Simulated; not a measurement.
# Bi2Te3: structure and electronic properties, part 2 of 4

The task, for Bi2Te3: find the equilibrium cell, compute bands, density of states and charges and compare with the cell as listed.

DFT r2SCAN, scalar-relativistic, plane waves, PAW. The steps go on from the part before.

### Step 3. Rough relaxation on the coarse mesh

File input.yaml:

```yaml
crystal:
  lattice:
    - [2.2085012539, 1.2750787934, 9.94667]
    - [-2.2085012539, 1.2750787934, 9.94667]
    - [0.0, -2.5501575869, 9.94667]
  atoms:
    - { symbol: Bi, position: [0.812, 0.812, 0.812] }
    - { symbol: Bi, position: [0.402, 0.402, 0.402] }
    - { symbol: Te, position: [0.611, 0.611, 0.611] }
    - { symbol: Te, position: [0.2, 0.2, 0.2] }
    - { symbol: Te, position: [0.0, 0.0, 0.0] }
basis:
  ecutwfc: 500
kpoints:
  mp_grid: { grid: [6, 6, 6] }
hamiltonian:
  xc: r2scan
scf:
  occupations: { method: gaussian, width: 0.1 }
output:
  forces: true
  stress: true
  eigenvalues: true
relax:
  adjacent_minimum: "off"
  f_tol: 0.05
  max_steps: 80
  cell: { stress_tol: 0.5 }
```

Launch:

```
$ dft run input.yaml --threads 1 --pin off --max-ram 2560MiB --backend cpu --events-out ev --progress --plain --runs-dir out
```

Output:

```text
Warning: RAYON_NUM_THREADS=1 ignored (pool sized by the plan → 1); use --threads N
basis.fft_grid_basis auto: the FFT boxes are laid along the combinations [[1, 0, -1], [0, 1, -1], [0, 0, 1]] of the cell's own vectors, 4.417, 4.417 and 10.268 Å long. The dense box has 36×36×75 points. Along the cell's own vectors, as sized, it would have 75×75×75, 4.34 times as many. Of the 6 symmetry operations that the crystal satisfies within crystal.symmetry.tolerance (time reversal apart; of a slab, those that keep its plane) the dense box along the cell's own vectors carries 6, and the one as laid loses 4 of those. basis.fft_grid_basis: typed keeps the cell's own vectors: state it where this run's energies or levels are differenced outside the engine with another run's, or held beside a run that keeps those vectors.
Engine: dft, x86_64-unknown-linux-gnu
Pseudopotentials: kind: paw
Pseudopotential: Bi, paw, valence charge 15, recommended cutoff 500 eV (meta_gga), Bi.paw
Pseudopotential: Te, paw, valence charge 16, recommended cutoff 500 eV (meta_gga), Te.paw
Functional definition: r2SCAN
  parameter k0 = 0.174
  parameter k1 = 0.065
  parameter a1 = 4.9479
  exchange = r2scan_x(k0 = k0, k1 = k1, a1 = a1)
  correlation = r2scan_c
Crystal: 5 atoms, lattice volume = 168.060 Å³
Basis set: ecut = 500 eV, 4237 PW (Γ), FFT grids on a1−a3, a2−a3, a3, exchange–correlation on 144×144×300 points (64 copies of the dense FFT grid, shifted against one another)
Bands: 47, of which v1, the nominal top of the filled ones, is band 39 counted from 1 (38 counted from 0)
Symmetry: 6 space group operations
Space group: R3m (ITA 160), of the structure as read, at distance tolerance 5.5e-5 Å
k-points: 32 of 216 (time reversal used)
Non-local potential: Bi, projectors of the file, l = 0: 2, l = 1: 2, l = 2: 2, l = 3: 2
Non-local potential: Te, projectors of the file, l = 0: 2, l = 1: 2, l = 2: 2, l = 3: 2
PAW form: soft (Blöchl's): semilocal exchange-correlation on the pseudo side does not see the compensation charge
PAW frozen core: Bi, regenerated for the run's functional (the file was generated under x = pbe(κ = 0.804, μ = 0.2195149727645171), c = pbe(β = 0.06672455060314922))
PAW frozen core: Te, regenerated for the run's functional (the file was generated under x = pbe(κ = 0.804, μ = 0.2195149727645171), c = pbe(β = 0.06672455060314922))
PAW one-centre angular grid: Bi, 590 points (default); XC on 160 Gauss nodes
PAW one-centre angular grid: Te, 590 points (default); XC on 160 Gauss nodes
Initial density: superposition of atomic densities (neutral atoms: chi_scale 0, normalization atom), corrected by the library's trained network
Initial wavefunctions: pseudopotential atomic-orbital guess
Functional: x = r2scan, c = r2scan; τ floored in thin density (d = 2e-4 eV/Å³)
SCF iter   1: F=—  HF=-45806.115063 eV  |F-HF|=—  |Δ(HF+E_count)|=         —  Δρ=4.09e-3  dr2=1.12e-1  dr2_τ=2.04e-3  ethr=1.77e-3  ⟨swp⟩=10.4  Hψ=6917  notcnv=0
preconditioner: auto → Kerker (q_TF=auto, 2.401 Å⁻¹)  [metal: Δε(μ)=0.026 eV  Ē_g=8.770 eV  σ=0.100 eV  W_gap=0.15  n_scr=42 (ndim 8)  ℏωp=15.2 eV  f_vac=0.009  D(μ)=0.99/eV (n_scr^D=2)]
SCF iter   2: F=—  HF=-45806.126967 eV  |F-HF|=—  |Δ(HF+E_count)|=   1.19e-2  Δρ=2.56e-3  dr2=5.24e-2  dr2_τ=2.18e-4  ethr=1.44e-4  ⟨swp⟩=1.0  Hψ=1760  notcnv=0  defer=4
SCF iter   3: F=—  HF=-45806.124152 eV  |F-HF|=—  |Δ(HF+E_count)|=   2.81e-3  Δρ=6.58e-4  dr2=7.63e-3  dr2_τ=3.39e-5  ethr=6.72e-5  ⟨swp⟩=1.9  Hψ=1512  notcnv=0  defer=4
SCF iter   4: F=—  HF=-45806.123756 eV  |F-HF|=—  |Δ(HF+E_count)|=   3.96e-4  Δρ=3.24e-4  dr2=9.63e-4  dr2_τ=4.07e-6  ethr=9.78e-6  ⟨swp⟩=2.0  Hψ=1630  notcnv=0  defer=4
SCF iter   5: F=—  HF=-45806.123776 eV  |F-HF|=—  |Δ(HF+E_count)|=   1.99e-5  Δρ=1.39e-4  dr2=1.33e-4  dr2_τ=8.03e-7  ethr=1.23e-6  ⟨swp⟩=2.0  Hψ=1620  notcnv=0  defer=4
SCF iter   6: F=—  HF=-45806.123776 eV  |F-HF|=—  |Δ(HF+E_count)|=   3.31e-7  Δρ=5.67e-5  dr2=1.54e-5  dr2_τ=7.24e-8  ethr=1.70e-7  ⟨swp⟩=2.1  Hψ=2521  notcnv=0  defer=4
SCF iter   7: F=—  HF=-45806.123690 eV  |F-HF|=—  |Δ(HF+E_count)|=   8.64e-5  Δρ=1.89e-5  dr2=1.44e-6  dr2_τ=1.74e-8  ethr=1.97e-8  ⟨swp⟩=2.0  Hψ=1780  notcnv=0  defer=8
SCF iter   8: F=—  HF=-45806.123690 eV  |F-HF|=—  |Δ(HF+E_count)|=   2.36e-8  Δρ=7.57e-6  dr2=3.10e-7  dr2_τ=1.45e-9  ethr=1.85e-9  ⟨swp⟩=2.0  Hψ=2520  notcnv=0  defer=8
SCF iter   9: F=-45806.123690 eV  HF=-45806.123690 eV  |F-HF|=1.40e-8  |Δ(HF+E_count)|=   2.99e-8  Δρ=2.82e-6  dr2=3.68e-8  dr2_τ=3.98e-10  ethr=1.28e-10  ⟨swp⟩=11.4  Hψ=7064  notcnv=0
SCF 1 converged in 9 iterations: F = -45806.123690 eV  dr2 = 3.68e-8
relax step   1: F+E_penalty+E_count = -45806.12368975 eV  Δ(F+E_penalty+E_count) = +0.000e0 eV  max|allowed force component| = 1.388e0 eV/Å  Δτ_max = 0.0000 Å  P = +0.992 GPa  Ω = 168.060 Å³  (9 SCF iters, dr2 threshold 1.00e-7 eV, accepted)
Crystal: 5 atoms, lattice volume = 170.892 Å³
Basis set: ecut = 500 eV, 4309 PW (Γ), FFT grids on a1−a3, a2−a3, a3, exchange–correlation on 144×144×300 points (64 copies of the dense FFT grid, shifted against one another)
Initial density: handed on by an earlier stage of this run
Initial wavefunctions: those handed on with the density
iter 1 solved again at ethr=7.28e-4 eV; its pass at ethr=3.10e-3 eV (dr2=5.68e-1 eV) is discarded
SCF iter   1: F=—  HF=-45805.542734 eV  |F-HF|=—  |Δ(HF+E_count)|=         —  Δρ=6.44e-3  dr2=5.67e-1  dr2_τ=1.14e0  ethr=7.28e-4  ⟨swp⟩=1.0  Hψ=8131  notcnv=0
preconditioner: auto → Resta (q_TF=auto, 2.394 Å⁻¹)  ε∞=4.0  [insulator: Δε(μ)=0.196 eV  Ē_g=8.637 eV  σ=0.100 eV  W_gap=0.83  n_scr=42 (ndim 8)  ℏωp=15.0 eV  f_vac=0.017  D(μ)=0.31/eV (n_scr^D=0)  ε∞_Penn≈4.0]
SCF iter   2: F=—  HF=-45806.367980 eV  |F-HF|=—  |Δ(HF+E_count)|=   8.25e-1  Δρ=5.55e-3  dr2=3.78e-1  dr2_τ=2.74e-3  ethr=7.27e-4  ⟨swp⟩=3.3  Hψ=2518  notcnv=0  defer=2
preconditioner: auto → LDOS  [metal: Δε(μ)=0.040 eV  Ē_g=8.620 eV  σ=0.100 eV  W_gap=0.22  n_scr=42 (ndim 8)  ℏωp=15.0 eV  f_vac=0.017  D(μ)=1.49/eV (n_scr^D=2)  β→1.0]
SCF iter   3: F=—  HF=-45806.336710 eV  |F-HF|=—  |Δ(HF+E_count)|=   3.13e-2  Δρ=2.14e-3  dr2=1.31e-2  dr2_τ=1.42e-4  ethr=4.85e-4  ⟨swp⟩=2.0  Hψ=1787  notcnv=0  defer=12
SCF iter   4: F=—  HF=-45806.337978 eV  |F-HF|=—  |Δ(HF+E_count)|=   1.27e-3  Δρ=9.83e-4  dr2=7.01e-3  dr2_τ=8.43e-5  ethr=1.68e-5  ⟨swp⟩=2.0  Hψ=2583  notcnv=0  defer=12
SCF iter   5: F=—  HF=-45806.337120 eV  |F-HF|=—  |Δ(HF+E_count)|=   8.58e-4  Δρ=2.38e-4  dr2=1.70e-4  dr2_τ=4.03e-6  ethr=8.99e-6  ⟨swp⟩=2.1  Hψ=2215  notcnv=0  defer=12
SCF iter   6: F=—  HF=-45806.337063 eV  |F-HF|=—  |Δ(HF+E_count)|=   5.69e-5  Δρ=5.94e-5  dr2=1.09e-5  dr2_τ=2.34e-7  ethr=2.18e-7  ⟨swp⟩=2.0  Hψ=2279  notcnv=0  defer=14
SCF iter   7: F=—  HF=-45806.337065 eV  |F-HF|=—  |Δ(HF+E_count)|=   1.87e-6  Δρ=2.34e-5  dr2=2.77e-6  dr2_τ=4.07e-8  ethr=1.40e-8  ⟨swp⟩=2.0  Hψ=2417  notcnv=0  defer=14
SCF iter   8: F=-45806.337065 eV  HF=-45806.337065 eV  |F-HF|=1.17e-8  |Δ(HF+E_count)|=   7.33e-8  Δρ=6.97e-6  dr2=1.33e-7  dr2_τ=3.27e-9  ethr=6.41e-10  ⟨swp⟩=7.2  Hψ=7512  notcnv=0
SCF 2 converged in 8 iterations: F = -45806.337065 eV  dr2 = 1.33e-7
relax step   2: F+E_penalty+E_count = -45806.33706477 eV  Δ(F+E_penalty+E_count) = -2.134e-1 eV  max|allowed force component| = 3.994e-1 eV/Å  Δτ_max = 0.1949 Å  P = -0.770 GPa  Ω = 170.892 Å³  energy of the carried Pulay correction = -3.668e-4 eV  (8 SCF iters, dr2 threshold 5.00e-7 eV, accepted)
Crystal: 5 atoms, lattice volume = 169.403 Å³
Basis set: ecut = 500 eV, 4297 PW (Γ), FFT grids on a1−a3, a2−a3, a3, exchange–correlation on 144×144×300 points (64 copies of the dense FFT grid, shifted against one another)
iter 1 solved again at ethr=2.30e-5 eV; its pass at ethr=3.10e-3 eV (dr2=1.79e-2 eV) is discarded
SCF iter   1: F=—  HF=-45806.297310 eV  |F-HF|=—  |Δ(HF+E_count)|=         —  Δρ=1.52e-3  dr2=1.74e-2  dr2_τ=9.19e-2  ethr=2.30e-5  ⟨swp⟩=1.2  Hψ=7214  notcnv=0
preconditioner: auto → LDOS  [metal: Δε(μ)=0.094 eV  Ē_g=8.697 eV  σ=0.100 eV  W_gap=0.42  n_scr=42 (ndim 8)  ℏωp=15.1 eV  f_vac=0.014  D(μ)=0.99/eV (n_scr^D=2)  β→1.0]
SCF iter   2: F=—  HF=-45806.367740 eV  |F-HF|=—  |Δ(HF+E_count)|=   7.04e-2  Δρ=1.79e-3  dr2=3.73e-2  dr2_τ=1.57e-4  ethr=2.23e-5  ⟨swp⟩=2.1  Hψ=2529  notcnv=0
SCF iter   3: F=—  HF=-45806.363267 eV  |F-HF|=—  |Δ(HF+E_count)|=   4.47e-3  Δρ=4.65e-4  dr2=6.86e-4  dr2_τ=5.91e-6  ethr=2.23e-5  ⟨swp⟩=1.9  Hψ=1669  notcnv=0
SCF iter   4: F=—  HF=-45806.363204 eV  |F-HF|=—  |Δ(HF+E_count)|=   6.27e-5  Δρ=1.84e-4  dr2=1.34e-4  dr2_τ=2.41e-6  ethr=8.80e-7  ⟨swp⟩=2.0  Hψ=2273  notcnv=0
SCF iter   5: F=—  HF=-45806.363133 eV  |F-HF|=—  |Δ(HF+E_count)|=   7.10e-5  Δρ=6.93e-5  dr2=2.49e-5  dr2_τ=2.76e-7  ethr=1.72e-7  ⟨swp⟩=2.6  Hψ=2335  notcnv=0
SCF iter   6: F=—  HF=-45806.363129 eV  |F-HF|=—  |Δ(HF+E_count)|=   4.46e-6  Δρ=1.76e-5  dr2=1.94e-6  dr2_τ=5.37e-8  ethr=3.20e-8  ⟨swp⟩=2.0  Hψ=2433  notcnv=0
SCF iter   7: F=-45806.363129 eV  HF=-45806.363129 eV  |F-HF|=8.28e-9  |Δ(HF+E_count)|=   1.79e-8  Δρ=6.10e-6  dr2=9.32e-8  dr2_τ=2.12e-9  ethr=6.41e-10  ⟨swp⟩=7.1  Hψ=6459  notcnv=0
SCF 3 converged in 7 iterations: F = -45806.363129 eV  dr2 = 9.32e-8
relax step   3: F+E_penalty+E_count = -45806.36312872 eV  Δ(F+E_penalty+E_count) = -2.606e-2 eV  max|allowed force component| = 1.335e-1 eV/Å  Δτ_max = 0.0418 Å  P = -0.250 GPa  Ω = 169.403 Å³  energy of the carried Pulay correction = -1.747e-4 eV  (7 SCF iters, dr2 threshold 5.00e-7 eV, accepted)
[... 12 lines left out ...]
relax step   4: F+E_penalty+E_count = -45806.36945511 eV  Δ(F+E_penalty+E_count) = -6.326e-3 eV  max|allowed force component| = 6.442e-2 eV/Å  Δτ_max = 0.0292 Å  P = +0.126 GPa  Ω = 168.332 Å³  energy of the carried Pulay correction = -3.548e-5 eV  (7 SCF iters, dr2 threshold 5.00e-7 eV, accepted)
[... 12 lines left out ...]
relax step   5: F+E_penalty+E_count = -45806.37288732 eV  Δ(F+E_penalty+E_count) = -3.432e-3 eV  max|allowed force component| = 5.277e-2 eV/Å  Δτ_max = 0.0381 Å  P = +0.092 GPa  Ω = 168.648 Å³  energy of the carried Pulay correction = -7.671e-5 eV  (7 SCF iters, dr2 threshold 2.59e-7 eV, accepted)
[... 11 lines left out ...]
relax step   6: F+E_penalty+E_count = -45806.37321393 eV  Δ(F+E_penalty+E_count) = -3.266e-4 eV  max|allowed force component| = 4.141e-2 eV/Å  Δτ_max = 0.0240 Å  P = -0.006 GPa  Ω = 168.826 Å³  energy of the carried Pulay correction = -9.988e-5 eV  (6 SCF iters, dr2 threshold 1.74e-7 eV, accepted)
Initial wavefunctions: pseudopotential atomic-orbital guess (no wavefunctions were taken with the density)
iter 1 solved again at ethr=1.67e-7 eV; its pass at ethr=3.10e-3 eV (dr2=1.30e-4 eV) is discarded
SCF iter   1: F=—  HF=-45806.372987 eV  |F-HF|=—  |Δ(HF+E_count)|=         —  Δρ=1.53e-4  dr2=8.59e-7  dr2_τ=4.04e-8  ethr=1.67e-7  ⟨swp⟩=4.3  Hψ=10991  notcnv=0
preconditioner: auto → LDOS  [insulator: Δε(μ)=0.158 eV  Ē_g=8.704 eV  σ=0.100 eV  W_gap=0.69  n_scr=42 (ndim 8)  ℏωp=15.1 eV  f_vac=0.014  D(μ)=1.05/eV (n_scr^D=2)  ε∞_Penn≈4.0  β→1.0]
SCF iter   2: F=—  HF=-45806.373315 eV  |F-HF|=—  |Δ(HF+E_count)|=   3.28e-4  Δρ=6.83e-6  dr2=3.39e-7  dr2_τ=1.58e-9  ethr=1.10e-9  ⟨swp⟩=2.1  Hψ=2673  notcnv=0
SCF iter   3: F=—  HF=-45806.373315 eV  |F-HF|=—  |Δ(HF+E_count)|=   8.31e-8  Δρ=5.57e-6  dr2=4.68e-7  dr2_τ=3.13e-9  ethr=4.35e-10  ⟨swp⟩=2.0  Hψ=2593  notcnv=0
SCF iter   4: F=—  HF=-45806.373315 eV  |F-HF|=—  |Δ(HF+E_count)|=   6.59e-9  Δρ=1.57e-6  dr2=1.24e-8  dr2_τ=2.03e-10  ethr=4.35e-10  ⟨swp⟩=1.3  Hψ=1516  notcnv=0
SCF iter   5: F=-45806.373315 eV  HF=-45806.373315 eV  |F-HF|=3.64e-11  |Δ(HF+E_count)|=   4.51e-9  Δρ=3.33e-7  dr2=4.15e-10  dr2_τ=1.10e-11  ethr=6.41e-12  ⟨swp⟩=7.7  Hψ=6508  notcnv=0
SCF 7 converged in 5 iterations: F = -45806.373315 eV  dr2 = 4.15e-10
relax step   7: F+E_penalty+E_count = -45806.37331479 eV  Δ(F+E_penalty+E_count) = -1.009e-4 eV  max|allowed force component| = 4.133e-2 eV/Å  Δτ_max = 0.0000 Å  P = -0.005 GPa  Ω = 168.826 Å³  stress off target by 1.35e-1 GPa  SCF on the basis re-selected at this cell (its energy is not comparable with the rows above)  (5 SCF iters)
basis re-selected at this cell: Δ(F+E_penalty+E_count) = -1.009e-4 eV, ΔP = +0.001 GPa vs the last step (what re-selecting the basis moved, of the pressure what is left beyond the Pulay correction that the steps carried, after the strain that the cell walked since its last selection, with what the two solves' SCF thresholds leave and, on support functions, any second-order correction that the steps lacked; it is no measure of the basis error at this ecutwfc). This SCF's stress stands 1.35e-1 GPa from its target on what of the cell is left free (relax.cell.stress_tol is 5.00e-1 GPa) and its largest allowed force component is 4.13e-2 eV/Å (relax.f_tol is 5.00e-2 eV/Å): within both
SCF converged after 5 iterations
Free energy (F): -45806.373315 eV
Harris-Foulkes:  -45806.373315 eV  (|F-HF|=3.64e-11)
Internal energy: -45806.368054 eV  (E = F + TS)
E sigma→0 (E₀):  -45806.370685 eV
Entropy (-TS):   -0.005260 eV (-1.052 meV/atom)
Fermi energy:    9.409079 eV
--- Per-component energies (eV) ---
  E_band       = -1050.384690
  E_kinetic    = 1140.293297
  E_local      = -6796.438905  (includes V_loc(G=0)·N_el)
  E_nonlocal   = 190.632108
  E_hartree    = 3391.427802
  E_xc         = -625.337613
  E_vxc        = -645.913674  (∫ρ·V_xc dr)
  E_paw        = -35435.703065  (= ΣΔE_a)
  E_vpaw       = -1764.129561  (= ΣTr[D̂ρ^β])
  E_aug_tail   = -0.000639  (compensation charges beyond the density's cutoff)
  E_vtau       = 42.317008  (kinetic-family band-sum trace: ∫τ·v_τ [+ j·A + Jᵃ·Aᵃ] dr)
  E_ewald      = -7673.846700
  E_core_change = 2.605661  (= ΣΔE_core)
  E_smearing   = -0.005260  (= −TS)
  E_closure    = 0.000000  (closes the sum)
  Σ components = -45806.373315   (vs F -45806.373315, Δ=0.00e0)
--- Forces (eV/Å), atoms counted from 1 ---
  atom   1  Bi     0.00000000    -0.00000000     0.00284610
  atom   2  Bi     0.00000000     0.00000000    -0.02731044
  atom   3  Te     0.00000000     0.00000000    -0.00301245
  atom   4  Te    -0.00000000    -0.00000000     0.04133380
  atom   5  Te     0.00000000     0.00000000    -0.01385853
  max |Σ_I F_I| component: 1.52e-6 eV/Å
--- Stress (GPa, compression-positive) ---
        0.059682       0.000000       0.000000
        0.000000       0.059682       0.000000
        0.000000       0.000000      -0.134801
  P = ⅓ Tr σ = -0.0051 GPa (-0.051 kbar)
--- Band table (eV; the first three rows and the last of 32) ---
  k-point 0: bands = ["-29.0152", "-29.0116", "-29.0116", "-29.0045", "-29.0045", "-28.9962", "-28.9929", "-28.9929", "-28.9859", "-28.9859", "-28.1770", "-28.1613", "-28.1613", "-28.1186", "-28.1186", "-14.4462", "-14.4462", "-14.3944", "-14.3944", "-14.3907", "-14.3378", "-14.3378", "-14.3292", "-14.3059", "-14.3059", "-4.6404", "-3.7988", "-2.6080", "0.1274", "0.3551", "6.6314", "6.9069", "6.9069", "7.1366", "7.1366", "7.3088", "8.8041", "8.8041", "8.9502", "9.5708", "9.5708", "9.6433", "11.5418", "11.5418", "11.7679", "14.2534", "14.6552"]
  k-point 1: bands = ["-29.0151", "-29.0116", "-29.0116", "-29.0045", "-29.0042", "-28.9961", "-28.9929", "-28.9929", "-28.9859", "-28.9856", "-28.1769", "-28.1616", "-28.1613", "-28.1187", "-28.1184", "-14.4448", "-14.4428", "-14.3954", "-14.3895", "-14.3851", "-14.3403", "-14.3388", "-14.3325", "-14.3114", "-14.3053", "-4.3919", "-3.6054", "-2.4183", "-0.2165", "0.2243", "5.5700", "5.9215", "6.3610", "6.3729", "7.0007", "7.5787", "8.3022", "8.4674", "9.0911", "10.0295", "10.5308", "10.6494", "11.3403", "11.4575", "12.1963", "13.6198", "14.6749"]
  k-point 2: bands = ["-29.0148", "-29.0117", "-29.0116", "-29.0044", "-29.0037", "-28.9958", "-28.9930", "-28.9929", "-28.9858", "-28.9850", "-28.1766", "-28.1621", "-28.1614", "-28.1188", "-28.1179", "-14.4425", "-14.4324", "-14.3972", "-14.3789", "-14.3765", "-14.3505", "-14.3403", "-14.3359", "-14.3214", "-14.3049", "-3.6777", "-3.1303", "-1.9018", "-1.1864", "-0.3163", "4.3337", "5.3133", "5.5488", "5.8640", "6.2775", "6.5001", "8.0845", "8.6961", "8.8544", "10.0159", "10.1143", "10.8625", "12.2038", "12.4349", "13.2277", "13.5931", "14.4662"]
  k-point 31: bands = ["-29.0152", "-29.0116", "-29.0116", "-29.0045", "-29.0045", "-28.9962", "-28.9929", "-28.9929", "-28.9859", "-28.9859", "-28.1770", "-28.1613", "-28.1613", "-28.1186", "-28.1186", "-14.4462", "-14.4462", "-14.3944", "-14.3944", "-14.3907", "-14.3378", "-14.3378", "-14.3292", "-14.3059", "-14.3059", "-4.3916", "-4.2832", "-1.7494", "-1.2555", "1.2222", "6.1750", "6.8689", "6.8689", "7.2281", "7.2281", "8.1128", "8.1760", "8.4820", "8.4820", "10.2947", "10.2947", "10.3217", "10.9363", "10.9363", "11.1977", "14.2407", "15.0251"]
--- Relaxed structure (6 steps of the walk, 6 accepted, 1 SCFs on fresh bases) ---
  F+E_penalty+E_count = -45806.37331479 eV   max|allowed force component| = 4.133e-2 eV/Å   (the final SCF, on the basis selected at the relaxed cell)
  cell:  # Å, volume = 168.8261 Å³
    - [2.214021591441098, 1.2782659617935026, 9.942264681847039]
    - [-2.214021591441098, 1.2782659617935026, 9.942264681847039]
    - [-7.570697117299456e-19, -2.5565319236369826, 9.942264681840612]
  atoms:
    - { symbol: Bi, position: [0.8102900471086338, 0.8102900471086338, 0.8102900471086338] }
    - { symbol: Bi, position: [0.39971866528331434, 0.39971866528331434, 0.39971866528331434] }
    - { symbol: Te, position: [0.6052614143406969, 0.6052614143406969, 0.6052614143406969] }
    - { symbol: Te, position: [0.2020997459519, 0.2020997459519, 0.20209974595189997] }
    - { symbol: Te, position: [0.0076301273154543, 0.007630127315454305, 0.007630127315454287] }
```

Wall time 2.6 min (1 thread of Intel Xeon 6975P-C (Granite Rapids), shared host); peak memory 0.91 GiB.

The steps of the relaxation:

| step | energy from step 1 (eV/cell) | largest force component (eV/Å) | pressure (GPa) | volume (Å³) |
| --- | --- | --- | --- | --- |
| 1 | 0.0000 | 1.3885 | 0.99 | 168.06 |
| 2 | -0.2134 | 0.3994 | -0.77 | 170.89 |
| 3 | -0.2394 | 0.1335 | -0.25 | 169.40 |
| 4 | -0.2458 | 0.0644 | 0.13 | 168.33 |
| 5 | -0.2492 | 0.0528 | 0.09 | 168.65 |
| 6 | -0.2495 | 0.0414 | -0.01 | 168.83 |
| 7 | -0.2496 | 0.0413 | -0.01 | 168.83 |

Step 1 is the start. Step 7 repeats the geometry before it on a plane-wave basis chosen anew for that cell, so its energy need not be comparable with the rows above.

Lengths and angles in the start's conventional setting:

|  | before | after | change |
| --- | --- | --- | --- |
| a (Å) | 4.417 | 4.428 | +0.2 % |
| b (Å) | 4.417 | 4.428 | +0.2 % |
| c (Å) | 29.840 | 29.827 | 0.0 % |
| volume (Å³/atom) | 33.61 | 33.77 | +0.5 % |
| shortest distance (Å) | 3.027 | 3.095 | +2.2 % |
| space group (0.01 Å) | R3m | R3m | same |

Forces and stress were held to the start's 6 operations: a distortion of lower symmetry was not tested.

(Part 2 of 4 ends here.)
